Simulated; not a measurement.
# YBe: what a guessed cell relaxes into

Aim: relax a trial structure of YBe and see where it ends.

Computed with an electronic-structure code (DFT PBE, scalar-relativistic, plane waves, PAW, unless a step's input says otherwise).

## (1) The system as given

Symmetry: P6_3mc, No. 186, hexagonal system. The conventional cell has a = 3.730 Å, b = 3.730 Å, c = 6.099 Å, α = 90.00°, β = 90.00°, γ = 120.00°. Y (site symmetry 3m) has 4 Be at 2.25 to 2.30 Å in its first shell of neighbours. Be (site symmetry 3m) is surrounded by 4 Y at 2.25 to 2.30 Å.

As a file:

```cif
data_structure
_symmetry_space_group_name_H-M 'P6_3mc'
_symmetry_Int_Tables_number 186
_cell_length_a 3.7302
_cell_length_b 3.7302
_cell_length_c 6.0995
_cell_angle_alpha 90.000
_cell_angle_beta 90.000
_cell_angle_gamma 120.000
_cell_volume 73.50
loop_
_atom_site_label
_atom_site_type_symbol
_atom_site_symmetry_multiplicity
_atom_site_Wyckoff_symbol
_atom_site_fract_x
_atom_site_fract_y
_atom_site_fract_z
_atom_site_occupancy
Y1 Y 2 b 0.33333 0.66667 0.37161 1
Be1 Be 2 b 0.33333 0.66667 0.00347 1
```

The cell is invented: species swapped into a database cell of CoO (P6_3mc, No. 186), with Be on the Co sites and Y on the O sites. The dimensions are guesses.

## (2) A first look at the guess

File input.yaml:

```yaml
crystal:
  lattice:
    - [3.7301767, 0.0, 0.0]
    - [-1.86508835, 3.23042778, 0.0]
    - [0.0, 0.0, 6.09949091]
  atoms:
    - { symbol: "Y", position: [0.33333333, 0.66666667, 0.37160885] }
    - { symbol: "Y", position: [0.66666667, 0.33333333, 0.87160885] }
    - { symbol: Be, position: [0.33333333, 0.66666667, 0.00347414] }
    - { symbol: Be, position: [0.66666667, 0.33333333, 0.50347414] }
basis:
  ecutwfc: 420
kpoints:
  mp_grid: { grid: [6, 6, 4] }
hamiltonian:
  xc: pbe
scf:
  occupations: { method: gaussian, width: 0.1 }
  lower_state_search: "off"
output:
  forces: true
  stress: true
  eigenvalues: true
```

Command:

```console
$ dft run input.yaml --threads 1 --pin off --max-ram 2560MiB --backend cpu --events-out ev --progress --plain --runs-dir out
```

The log of the run, cut to the lines that bear on the results:

```text
[...]
SCF converged after 6 iterations
Free energy (F): -7874.956124 eV
[...]
E sigma→0 (E₀):  -7874.935203 eV
Entropy (-TS):   -0.041842 eV (-10.461 meV/atom)
Fermi energy:    9.384622 eV
[...]
--- Forces (eV/Å), atoms counted from 1 ---
  atom   1  Y      0.00000000    -0.00000000     0.29728784
  atom   2  Y      0.00000000    -0.00000000     0.29728784
  atom   3  Be     0.00000000     0.00000000    -0.29727544
  atom   4  Be    -0.00000000     0.00000000    -0.29727544
[...]
--- Stress (GPa, compression-positive) ---
       30.833915       0.000000       0.000000
        0.000000      30.833915      -0.000000
        0.000000       0.000000      35.583425
  P = ⅓ Tr σ = 32.4171 GPa (324.171 kbar)
--- Band table (eV; the first three rows and the last of 21) ---
  k-point 0: bands = ["-32.0562", "-32.0121", "-12.5408", "-12.1103", "-12.1103", "-12.0495", "-12.0328", "-12.0328", "3.8570", "6.2805", "8.6414", "9.1306", "9.1716", "9.1716", "9.8411", "9.8411", "12.0705"]
[...]
```

Wall time 6.1 s (1 thread of Intel Xeon at 2.50GHz (Skylake/Cascade Lake), shared host); peak memory 0.35 GiB.

Read-out: pressure 32.4 GPa, largest force 0.30 eV/Å, gap on this mesh none (metal). A cheap, loose relaxation comes first.

## (3) Rough relaxation on the coarse mesh

input.yaml: that of step 2 with these lines changed.

```diff
@@ -23 +23,6 @@
   eigenvalues: true
+relax:
+  adjacent_minimum: "off"
+  f_tol: 0.04
+  max_steps: 70
+  cell: { stress_tol: 0.4 }
```

Command:

```console
$ dft run input.yaml --threads 1 --pin off --max-ram 2560MiB --backend cpu --events-out ev --progress --plain --runs-dir out
```

The log of the run:

```text
Warning: RAYON_NUM_THREADS=1 ignored (pool sized by the plan → 1); use --threads N
Engine: dft, x86_64-unknown-linux-gnu
Pseudopotentials: kind: paw
Pseudopotential: Y, paw, valence charge 11, recommended cutoff 420 eV (normal), Y.paw
Pseudopotential: Be, paw, valence charge 2, recommended cutoff 420 eV (normal), Be.paw
Functional definition: PBE
  parameter kappa = 0.804
  parameter beta = 0.06672455060314922
  exchange = pbe_x(kappa = kappa, mu = beta*pi^2/3)
  correlation = pbe_c(beta = beta)
Crystal: 4 atoms, lattice volume = 73.499 Å³
Basis set: ecut = 420 eV, 1449 PW (Γ), exchange–correlation on 50×50×90 points (8 copies of the dense FFT grid, shifted against one another)
Bands: 17, of which v1, the nominal top of the filled ones, is band 13 counted from 1 (12 counted from 0)
Symmetry: 12 space group operations
Space group: P63mc (ITA 186), of the structure as read, at distance tolerance 4.2e-5 Å
k-points: 21 of 144 (time reversal used)
Non-local potential: Y, projectors of the file, l = 0: 3, l = 1: 2, l = 2: 2, l = 3: 1
Non-local potential: Be, projectors of the file, l = 0: 2, l = 1: 2, l = 2: 1
PAW form: soft (Blöchl's): semilocal exchange-correlation on the pseudo side does not see the compensation charge
PAW one-centre angular grid: Y, 590 points (default); XC on 64 Gauss nodes
PAW one-centre angular grid: Be, 110 points (default); XC on 64 Gauss nodes
Initial density: superposition of atomic densities (neutral atoms: chi_scale 0, normalization atom), corrected by the library's trained network
Initial wavefunctions: pseudopotential atomic-orbital guess
Functional: x = pbe(κ = 0.804, μ = 0.2195149727645171), c = pbe(β = 0.06672455060314922)
SCF iter   1: F=—  HF=-7874.955014 eV  |F-HF|=—  |Δ(HF+E_count)|=         —  Δρ=3.21e-3  dr2=5.33e-3  ethr=1.77e-3  ⟨swp⟩=6.3  Hψ=1894  notcnv=0
preconditioner: auto → Kerker (q_TF=auto, 2.294 Å⁻¹)  [metal: Δε(μ)=0.022 eV  Ē_g=2.923 eV  σ=0.100 eV  W_gap=0.12  n_scr=22 (ndim 8)  ℏωp=13.7 eV  f_vac=0.000  D(μ)=8.38/eV (n_scr^D=110)]
SCF iter   2: F=—  HF=-7874.955564 eV  |F-HF|=—  |Δ(HF+E_count)|=   5.49e-4  Δρ=1.95e-3  dr2=2.17e-3  ethr=2.05e-5  ⟨swp⟩=2.0  Hψ=637  notcnv=0
SCF iter   3: F=—  HF=-7874.956067 eV  |F-HF|=—  |Δ(HF+E_count)|=   5.03e-4  Δρ=2.07e-4  dr2=2.45e-5  ethr=8.35e-6  ⟨swp⟩=2.3  Hψ=513  notcnv=0
SCF iter   4: F=—  HF=-7874.956122 eV  |F-HF|=—  |Δ(HF+E_count)|=   5.53e-5  Δρ=7.57e-5  dr2=3.65e-6  ethr=9.42e-8  ⟨swp⟩=2.0  Hψ=554  notcnv=0
SCF iter   5: F=—  HF=-7874.956124 eV  |F-HF|=—  |Δ(HF+E_count)|=   1.70e-6  Δρ=1.33e-5  dr2=1.64e-7  ethr=1.40e-8  ⟨swp⟩=2.4  Hψ=515  notcnv=0
SCF iter   6: F=-7874.956124 eV  HF=-7874.956124 eV  |F-HF|=8.00e-10  |Δ(HF+E_count)|=   2.19e-8  Δρ=2.87e-6  dr2=6.53e-9  ethr=3.85e-10  ⟨swp⟩=4.6  Hψ=1295  notcnv=0
SCF 1 converged in 6 iterations: F = -7874.956124 eV  dr2 = 6.53e-9
relax step   1: F+E_penalty+E_count = -7874.95612417 eV  Δ(F+E_penalty+E_count) = +0.000e0 eV  max|allowed force component| = 2.973e-1 eV/Å  Δτ_max = 0.0000 Å  P = +32.417 GPa  Ω = 73.499 Å³  (6 SCF iters, dr2 threshold 1.00e-7 eV, accepted)
Crystal: 4 atoms, lattice volume = 84.170 Å³
Basis set: ecut = 420 eV, 1665 PW (Γ), exchange–correlation on 50×50×90 points (8 copies of the dense FFT grid, shifted against one another)
Initial density: handed on by an earlier stage of this run
Initial wavefunctions: those handed on with the density
iter 1 solved again at ethr=2.80e-4 eV; its pass at ethr=3.10e-3 eV (dr2=7.27e-2 eV) is discarded
SCF iter   1: F=—  HF=-7876.646608 eV  |F-HF|=—  |Δ(HF+E_count)|=         —  Δρ=7.09e-3  dr2=7.27e-2  ethr=2.80e-4  ⟨swp⟩=1.0  Hψ=2197  notcnv=0
preconditioner: auto → Kerker (q_TF=auto, 2.243 Å⁻¹)  [metal: Δε(μ)=0.022 eV  Ē_g=2.800 eV  σ=0.100 eV  W_gap=0.12  n_scr=22 (ndim 8)  ℏωp=12.8 eV  f_vac=0.000  D(μ)=9.71/eV (n_scr^D=134)]
SCF iter   2: F=—  HF=-7876.633936 eV  |F-HF|=—  |Δ(HF+E_count)|=   1.27e-2  Δρ=4.35e-3  dr2=2.97e-2  ethr=2.80e-4  ⟨swp⟩=1.0  Hψ=357  notcnv=0
SCF iter   3: F=—  HF=-7876.626610 eV  |F-HF|=—  |Δ(HF+E_count)|=   7.33e-3  Δρ=7.14e-4  dr2=9.04e-4  ethr=1.14e-4  ⟨swp⟩=2.0  Hψ=471  notcnv=0
SCF iter   4: F=—  HF=-7876.626496 eV  |F-HF|=—  |Δ(HF+E_count)|=   1.14e-4  Δρ=1.77e-4  dr2=3.53e-5  ethr=3.48e-6  ⟨swp⟩=2.4  Hψ=533  notcnv=0
SCF iter   5: F=—  HF=-7876.626581 eV  |F-HF|=—  |Δ(HF+E_count)|=   8.53e-5  Δρ=4.00e-5  dr2=1.92e-6  ethr=1.36e-7  ⟨swp⟩=2.6  Hψ=551  notcnv=0
SCF iter   6: F=-7876.626582 eV  HF=-7876.626582 eV  |F-HF|=9.63e-9  |Δ(HF+E_count)|=   4.77e-7  Δρ=1.05e-5  dr2=8.36e-8  ethr=1.54e-9  ⟨swp⟩=5.1  Hψ=1590  notcnv=0
SCF 2 converged in 6 iterations: F = -7876.626582 eV  dr2 = 8.36e-8
relax step   2: F+E_penalty+E_count = -7876.62658153 eV  Δ(F+E_penalty+E_count) = -1.670e0 eV  max|allowed force component| = 2.129e-1 eV/Å  Δτ_max = 0.0039 Å  P = +18.568 GPa  Ω = 84.170 Å³  energy of the carried Pulay correction = -7.679e-4 eV  (6 SCF iters, dr2 threshold 4.00e-7 eV, accepted)
Crystal: 4 atoms, lattice volume = 96.406 Å³
Basis set: ecut = 420 eV, 1859 PW (Γ), exchange–correlation on 50×50×90 points (8 copies of the dense FFT grid, shifted against one another)
iter 1 solved again at ethr=2.42e-4 eV; its pass at ethr=3.10e-3 eV (dr2=6.29e-2 eV) is discarded
SCF iter   1: F=—  HF=-7877.659263 eV  |F-HF|=—  |Δ(HF+E_count)|=         —  Δρ=5.77e-3  dr2=6.27e-2  ethr=2.42e-4  ⟨swp⟩=1.0  Hψ=2202  notcnv=0
preconditioner: auto → Kerker (q_TF=auto, 2.193 Å⁻¹)  [metal: Δε(μ)=0.026 eV  Ē_g=2.664 eV  σ=0.100 eV  W_gap=0.15  n_scr=22 (ndim 8)  ℏωp=12.0 eV  f_vac=0.000  D(μ)=10.53/eV (n_scr^D=134)]
SCF iter   2: F=—  HF=-7877.648342 eV  |F-HF|=—  |Δ(HF+E_count)|=   1.09e-2  Δρ=3.60e-3  dr2=2.64e-2  ethr=2.41e-4  ⟨swp⟩=1.0  Hψ=357  notcnv=0
SCF iter   3: F=—  HF=-7877.641732 eV  |F-HF|=—  |Δ(HF+E_count)|=   6.61e-3  Δρ=5.84e-4  dr2=7.20e-4  ethr=1.02e-4  ⟨swp⟩=2.0  Hψ=468  notcnv=0
SCF iter   4: F=—  HF=-7877.641674 eV  |F-HF|=—  |Δ(HF+E_count)|=   5.77e-5  Δρ=1.56e-4  dr2=3.63e-5  ethr=2.77e-6  ⟨swp⟩=2.5  Hψ=555  notcnv=0
SCF iter   5: F=—  HF=-7877.641731 eV  |F-HF|=—  |Δ(HF+E_count)|=   5.69e-5  Δρ=3.69e-5  dr2=1.96e-6  ethr=1.40e-7  ⟨swp⟩=2.5  Hψ=518  notcnv=0
SCF iter   6: F=-7877.641732 eV  HF=-7877.641732 eV  |F-HF|=2.44e-8  |Δ(HF+E_count)|=   6.46e-7  Δρ=8.67e-6  dr2=7.90e-8  ethr=1.54e-9  ⟨swp⟩=5.4  Hψ=1534  notcnv=0
SCF 3 converged in 6 iterations: F = -7877.641732 eV  dr2 = 7.90e-8
relax step   3: F+E_penalty+E_count = -7877.64173202 eV  Δ(F+E_penalty+E_count) = -1.015e0 eV  max|allowed force component| = 9.878e-2 eV/Å  Δτ_max = 0.0102 Å  P = +8.656 GPa  Ω = 96.406 Å³  energy of the carried Pulay correction = -1.531e-3 eV  (6 SCF iters, dr2 threshold 4.00e-7 eV, accepted)
[... from here on, the SCF cycles and remarks between the steps are left out ...]
relax step   4: F+E_penalty+E_count = -7878.05769184 eV  Δ(F+E_penalty+E_count) = -4.160e-1 eV  max|allowed force component| = 1.101e-1 eV/Å  Δτ_max = 0.0208 Å  P = +2.678 GPa  Ω = 108.214 Å³  energy of the carried Pulay correction = -2.171e-3 eV  (6 SCF iters, dr2 threshold 4.00e-7 eV, accepted)
relax step   5: F+E_penalty+E_count = -7878.29546287 eV  Δ(F+E_penalty+E_count) = -2.378e-1 eV  max|allowed force component| = 3.969e-1 eV/Å  Δτ_max = 0.0757 Å  P = +0.378 GPa  Ω = 113.211 Å³  energy of the carried Pulay correction = -2.419e-3 eV  (6 SCF iters, dr2 threshold 4.00e-7 eV, accepted)
relax step   6: F+E_penalty+E_count = -7878.61229847 eV  Δ(F+E_penalty+E_count) = -3.168e-1 eV  max|allowed force component| = 4.319e-1 eV/Å  Δτ_max = 0.0937 Å  P = -1.135 GPa  Ω = 115.239 Å³  energy of the carried Pulay correction = -2.516e-3 eV  (5 SCF iters, dr2 threshold 4.00e-7 eV, accepted)
relax step   7: F+E_penalty+E_count = -7878.93372950 eV  Δ(F+E_penalty+E_count) = -3.214e-1 eV  max|allowed force component| = 3.721e-1 eV/Å  Δτ_max = 0.0949 Å  P = -1.429 GPa  Ω = 113.800 Å³  energy of the carried Pulay correction = -2.447e-3 eV  (6 SCF iters, dr2 threshold 4.00e-7 eV, accepted)
relax step   8: F+E_penalty+E_count = -7879.12265019 eV  Δ(F+E_penalty+E_count) = -1.889e-1 eV  max|allowed force component| = 1.025e-1 eV/Å  Δτ_max = 0.0861 Å  P = -0.143 GPa  Ω = 109.720 Å³  energy of the carried Pulay correction = -2.247e-3 eV  (6 SCF iters, dr2 threshold 4.00e-7 eV, accepted)
relax step   9: F+E_penalty+E_count = -7879.12676809 eV  Δ(F+E_penalty+E_count) = -4.118e-3 eV  max|allowed force component| = 1.645e-3 eV/Å  Δτ_max = 0.0165 Å  P = -0.021 GPa  Ω = 109.472 Å³  energy of the carried Pulay correction = -2.235e-3 eV  (5 SCF iters, dr2 threshold 4.00e-7 eV, accepted)
relax step  10: F+E_penalty+E_count = -7879.16973791 eV  Δ(F+E_penalty+E_count) = -4.297e-2 eV  max|allowed force component| = 1.711e-3 eV/Å  Δτ_max = 0.0000 Å  P = +0.454 GPa  Ω = 109.472 Å³  stress off target by 6.70e-1 GPa  SCF on the basis re-selected at this cell (its energy is not comparable with the rows above)  (6 SCF iters)
relax step  11: F+E_penalty+E_count = -7879.17305372 eV  Δ(F+E_penalty+E_count) = -3.316e-3 eV  max|allowed force component| = 2.528e-5 eV/Å  Δτ_max = 0.0003 Å  P = +0.003 GPa  Ω = 110.983 Å³  energy of the carried Pulay correction = -7.073e-5 eV  (4 SCF iters, dr2 threshold 4.00e-7 eV, accepted)
iter 1 solved again at ethr=4.13e-8 eV; its pass at ethr=3.10e-3 eV (dr2=1.08e-5 eV) is discarded
SCF iter   1: F=—  HF=-7879.173071 eV  |F-HF|=—  |Δ(HF+E_count)|=         —  Δρ=1.54e-5  dr2=3.80e-7  ethr=4.13e-8  ⟨swp⟩=3.4  Hψ=2984  notcnv=0
preconditioner: auto → Kerker (q_TF=auto, 2.142 Å⁻¹)  [metal: Δε(μ)=0.021 eV  Ē_g=2.553 eV  σ=0.100 eV  W_gap=0.12  n_scr=20 (ndim 8)  ℏωp=11.1 eV  f_vac=0.000  D(μ)=6.73/eV (n_scr^D=70)]
SCF iter   2: F=—  HF=-7879.173124 eV  |F-HF|=—  |Δ(HF+E_count)|=   5.26e-5  Δρ=1.02e-5  dr2=2.01e-7  ethr=1.46e-9  ⟨swp⟩=1.7  Hψ=416  notcnv=0
SCF iter   3: F=—  HF=-7879.173124 eV  |F-HF|=—  |Δ(HF+E_count)|=   1.53e-7  Δρ=2.58e-6  dr2=1.39e-8  ethr=7.74e-10  ⟨swp⟩=2.0  Hψ=470  notcnv=0
SCF iter   4: F=-7879.173124 eV  HF=-7879.173124 eV  |F-HF|=6.09e-11  |Δ(HF+E_count)|=   1.28e-8  Δρ=5.05e-7  dr2=6.17e-10  ethr=9.85e-12  ⟨swp⟩=3.1  Hψ=1305  notcnv=0
SCF 12 converged in 4 iterations: F = -7879.173124 eV  dr2 = 6.17e-10
relax step  12: F+E_penalty+E_count = -7879.17312399 eV  Δ(F+E_penalty+E_count) = -7.026e-5 eV  max|allowed force component| = 3.289e-5 eV/Å  Δτ_max = 0.0000 Å  P = +0.003 GPa  Ω = 110.983 Å³  stress off target by 3.16e-2 GPa  SCF on the basis re-selected at this cell (its energy is not comparable with the rows above)  (4 SCF iters)
basis re-selected at this cell: Δ(F+E_penalty+E_count) = -7.026e-5 eV, ΔP = -0.000 GPa vs the last step (what re-selecting the basis moved, of the pressure what is left beyond the Pulay correction that the steps carried, after the strain that the cell walked since its last selection, with what the two solves' SCF thresholds leave and, on support functions, any second-order correction that the steps lacked; it is no measure of the basis error at this ecutwfc). This SCF's stress stands 3.16e-2 GPa from its target on what of the cell is left free (relax.cell.stress_tol is 4.00e-1 GPa) and its largest allowed force component is 3.29e-5 eV/Å (relax.f_tol is 4.00e-2 eV/Å): within both
SCF converged after 4 iterations
Free energy (F): -7879.173124 eV
Harris-Foulkes:  -7879.173124 eV  (|F-HF|=6.09e-11)
Internal energy: -7879.139481 eV  (E = F + TS)
E sigma→0 (E₀):  -7879.156303 eV
Entropy (-TS):   -0.033643 eV (-8.411 meV/atom)
Fermi energy:    5.504609 eV
--- Per-component energies (eV) ---
  E_band       = -316.910193
  E_kinetic    = 639.353683
  E_local      = -1557.096998  (includes V_loc(G=0)·N_el)
  E_nonlocal   = 111.414098
  E_hartree    = 514.970593
  E_xc         = -379.662962
  E_vxc        = -431.047868  (∫ρ·V_xc dr)
  E_paw        = -5770.002130  (= ΣΔE_a)
  E_vpaw       = -109.474788  (= ΣTr[D̂ρ^β])
  E_aug_tail   = 0.000005  (compensation charges beyond the density's cutoff)
  E_ewald      = -1438.115770
  E_smearing   = -0.033643  (= −TS)
  E_closure    = 0.000000  (closes the sum)
  Σ components = -7879.173124   (vs F -7879.173124, Δ=0.00e0)
--- Forces (eV/Å), atoms counted from 1 ---
  atom   1  Y      0.00000000    -0.00000000     0.00003287
  atom   2  Y      0.00000000     0.00000000     0.00003287
  atom   3  Be     0.00000000     0.00000000    -0.00003290
  atom   4  Be     0.00000000    -0.00000000    -0.00003290
  max |Σ_I F_I| component: 5.15e-8 eV/Å
--- Stress (GPa, compression-positive) ---
        0.019931      -0.000000      -0.000000
       -0.000000       0.019931       0.000000
       -0.000000       0.000000      -0.031571
  P = ⅓ Tr σ = 0.0028 GPa (0.028 kbar)
--- Band table (eV; the first three rows and the last of 21) ---
  k-point 0: bands = ["-37.1869", "-37.1679", "-17.2346", "-17.2009", "-17.2009", "-17.1377", "-17.1377", "-17.0626", "0.3789", "2.7169", "5.1783", "5.4423", "5.4423", "5.4761", "5.4761", "7.0070", "7.0070"]
  k-point 1: bands = ["-37.1842", "-37.1707", "-17.2099", "-17.1916", "-17.1916", "-17.1469", "-17.1469", "-17.0883", "0.7141", "2.5097", "4.8462", "5.2369", "5.2369", "5.2767", "5.2767", "6.7178", "7.6724"]
  k-point 2: bands = ["-37.1775", "-37.1775", "-17.1692", "-17.1692", "-17.1692", "-17.1692", "-17.1496", "-17.1496", "1.6069", "1.6069", "5.1031", "5.1031", "5.1031", "5.1031", "5.3154", "5.3154", "8.8502"]
  k-point 20: bands = ["-37.1766", "-37.1766", "-17.2429", "-17.2429", "-17.1863", "-17.1863", "-17.0898", "-17.0898", "3.1524", "3.1524", "3.7870", "3.7870", "5.0171", "5.0171", "6.1686", "6.1686", "7.4450"]
--- Relaxed structure (10 steps of the walk, 10 accepted, 2 SCFs on fresh bases) ---
  F+E_penalty+E_count = -7879.17312399 eV   max|allowed force component| = 3.289e-5 eV/Å   (the final SCF, on the basis selected at the relaxed cell)
  cell:  # Å, volume = 110.9826 Å³
    - [4.7518815140775965, 1.6007087679856686e-33, 0.0]
    - [-2.3759407570387983, 4.115250106964861, 1.9803635101943997e-34]
    - [-2.6174386280747624e-33, -1.8695990200534019e-34, 5.675355784868706]
  atoms:
    - { symbol: Y, position: [0.33333333333333337, 0.6666666666666667, 0.4375406609271246] }
    - { symbol: Y, position: [0.6666666666666667, 0.33333333333333337, 0.9375406609271246] }
    - { symbol: Be, position: [0.33333333333333337, 0.6666666666666667, -0.06245767092712464] }
    - { symbol: Be, position: [0.6666666666666667, 0.33333333333333337, 0.43754232907287527] }
```

It took 85 s on 1 thread of Intel Xeon at 2.50GHz (Skylake/Cascade Lake), shared host; peak memory 0.38 GiB.

Step by step:

| step | E - E(step 1) (eV/cell) | largest force component (eV/Å) | pressure (GPa) | volume (Å³) |
| --- | --- | --- | --- | --- |
| 1 | 0.0000 | 0.2973 | 32.42 | 73.50 |
| 2 | -1.6705 | 0.2129 | 18.57 | 84.17 |
| 3 | -2.6856 | 0.0988 | 8.66 | 96.41 |
| 4 | -3.1016 | 0.1101 | 2.68 | 108.21 |
| 5 | -3.3393 | 0.3969 | 0.38 | 113.21 |
| 6 | -3.6562 | 0.4319 | -1.14 | 115.24 |
| 7 | -3.9776 | 0.3721 | -1.43 | 113.80 |
| 8 | -4.1665 | 0.1025 | -0.14 | 109.72 |
| 9 | -4.1706 | 0.0016 | -0.02 | 109.47 |
| 10 | -4.2136 | 0.0017 | 0.45 | 109.47 |
| 11 | -4.2169 | 0.0000 | 0.00 | 110.98 |
| 12 | -4.2170 | 0.0000 | 0.00 | 110.98 |

Step 1 is the start. Steps 10, 12 each repeat the geometry before them on a plane-wave basis chosen anew, so the energy can jump there without any move.

|  | before | after | change |
| --- | --- | --- | --- |
| a (Å) | 3.730 | 4.752 | +27.4 % |
| b (Å) | 3.730 | 4.752 | +27.4 % |
| c (Å) | 6.099 | 5.675 | -7.0 % |
| volume (Å³/atom) | 18.37 | 27.75 | +51.0 % |
| shortest distance (Å) | 2.245 | 2.744 | +22.2 % |
| space group (0.01 Å) | P6_3mc | P6_3/mmc | changed |

(Continued in part 2 of 2.)
